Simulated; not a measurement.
**Sb⁺ in [Kr] 4d10 5s2 5p2: an all-electron calculation**

Wanted: eigenvalues, radial structure and energy terms of the antimony ion Sb+.

Program: a radial shooting solver on a logarithmic mesh, Libxc functionals. Level of theory: scalar-relativistic Kohn-Sham, LDA (Slater exchange, Perdew-Wang correlation), spin-polarised, spherical densities, point nucleus; open shells are filled with parallel spins first. These are calculated values, not measurements, unless marked.

**1. What is computed**

- element: antimony (Z = 51)
- charge: +1
- electrons: 50
- configuration: [Kr] 4d10 5s2 5p2

The outer shells:

Sb⁺
```
[Kr] core
4d [↑↓][↑↓][↑↓][↑↓][↑↓]
5s [↑↓]
5p [↑ ][↑ ][  ]
```

**2. Self-consistent calculation**

Settings of this run:

```text
Z 51
configuration [Kr] 4d10 5s2 5p2
relativity scalar-relativistic
functional lda,pw
spin polarised
nucleus point
c 137.035999084
```

Q: Predict the outcome of this run.

As calculated:

| quantity | value |
| --- | --- |
| total energy | -6475.67801 hartree |
| exchange-correlation share of it | 2.54 % |
| −T/E | 1.0456 |
| highest occupied level | 5p up, -12.735 eV |
| most extended occupied level | 5p up, <r> = 2.64 bohr |
| radius at density 0.001 e/bohr³ | 4.25 bohr |
| maxima of the radial density | 4 |
| ionisation energy, NIST | 16.63 (exp.) eV |

**Reading.** 5 principal shells are occupied and 4 maxima appear in the radial density; where shells overlap, one shows as a shoulder or not at all. −T/E is 1.046: with relativity the kinetic term as defined here no longer equals −E. The top level binds by 12.735 eV, 77 % of the NIST ionisation energy of 16.63 eV; the potential of a semilocal functional falls off too fast, so its top eigenvalue is too shallow. Open shells are spherical and high-spin; term and fine-structure splittings are not resolved. Spin-orbit splitting is averaged out at the scalar-relativistic level.

**Sources of the measured values.**

NIST reports: ionisation energy of Sb⁺ 16.626 ± 0.025 eV.

Time and hardware: the run behind this took 0.23 s of wall time on one thread (processor not recorded).
